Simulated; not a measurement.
**The series with 30 electrons, Zn to Og⁸⁸⁺**

An exercise on one series of results from a longer session: the logs are not shown, and one member is left open.

Method: scalar-relativistic Kohn-Sham, r2SCAN, spin-unpolarised, spherical densities, finite nucleus. Code: a radial shooting solver on a logarithmic mesh, Libxc functionals.

### What is computed

| Item | Value |
| --- | --- |
| electrons | 30 |
| ions | Zn, Sr⁸⁺, Pd¹⁶⁺, Xe²⁴⁺, Sm³²⁺, Yb⁴⁰⁺, Pt⁴⁸⁺, Rn⁵⁶⁺, Pu⁶⁴⁺, No⁷²⁺, Ds⁸⁰⁺, Og⁸⁸⁺ |
| configuration | [Ar] 3d10 4s2 |

Outer shells as boxes (Hund's rule):

[Ar] 3d10 4s2
```
[Ar] core
3d [↑↓][↑↓][↑↓][↑↓][↑↓]
4s [↑↓]
```

Set-up of the first run:

Settings of this run:

```text
Z 30
configuration [Ar] 3d10 4s2
relativity scalar-relativistic
functional r2scan,r2scan
spin unpolarised
nucleus finite rms 3.9283 fm
c 137.035999084
```

Command:

```console
python run_ks.py task.json out
```

The same process makes all the runs of this session.

Among the steps run: Zn; Sr⁸⁺; Pd¹⁶⁺; Xe²⁴⁺; Sm³²⁺; Yb⁴⁰⁺; Pt⁴⁸⁺; Rn⁵⁶⁺; Pu⁶⁴⁺; No⁷²⁺; Ds⁸⁰⁺; Og⁸⁸⁺.

One of the session's tables, all rows but one given; the rest of the session is left out.

| ion | E (hartree) | ε(2p) (eV) | ε(3s) (eV) | ε(3p) (eV) | ε(3d) (eV) |
| --- | --- | --- | --- | --- | --- |
| Zn | -1796.29857 | -1011.7 | -133.52 | -86.065 | -10.461 |
| Sr⁸⁺ | -3161.53914 | -2061.2 | -469.17 | -389.22 | -257.67 |
| Pd¹⁶⁺ | -4951.03868 | -3583.0 | -1031.0 | -908.23 | -715.22 |
| Xe²⁴⁺ | -7179.86890 | -5573.3 | -1814.1 | -1633.8 | -1371.2 |
| Sm³²⁺ | -9869.4878 | -8042.3 | -2829.6 | -2568.8 | -2224.4 |
| Yb⁴⁰⁺ | -13048.2090 | -11005.1 | -4094.5 | -3718.9 | -3275.3 |
| Pt⁴⁸⁺ | -16753.1511 | -14480.1 | -5633.2 | -5091.5 | -4525.3 |
| Rn⁵⁶⁺ | -21032.8636 | -18489.4 | -7478.7 | -6695.7 | -5976.5 |
| Pu⁶⁴⁺ | -25953.0368 | -23059 | -9677.5 | -8542.4 | -7631.0 |
| No⁷²⁺ | ? | ? | ? | ? | ? |
| Ds⁸⁰⁺ | -38117.4689 | -34000 | -15431.5 | -13016.0 | -11561.0 |
| Og⁸⁸⁺ | -45680.8913 | -40443 | -19230.0 | -15674.6 | -13842.4 |

Q: Estimate the row for No⁷²⁺ from the others.

As computed: E (hartree): -31605.7850; ε(2p) (eV): -28218; ε(3s) (eV): -12296.5; ε(3p) (eV): -10644.3; ε(3d) (eV): -9491.5. In the column «E (hartree)» it lies between Ds⁸⁰⁺ (-38117.4689) and Pu⁶⁴⁺ (-25953.0368).

**Reading.** Between Zn and Og⁸⁸⁺, 4s binds 1522 times more strongly and its mean radius falls by a factor 13.8. The order of these tabulated levels, which need not hold every outer shell, does not change along the series. The configuration is held, so it need not be the ground state of every ion.

Time and hardware: 12 timed runs behind this needed 0.1 to 5.5 s of wall time each (median 0.11 s), on one thread of Arm Neoverse N1. The hosts were shared with other jobs, which can slow a run.
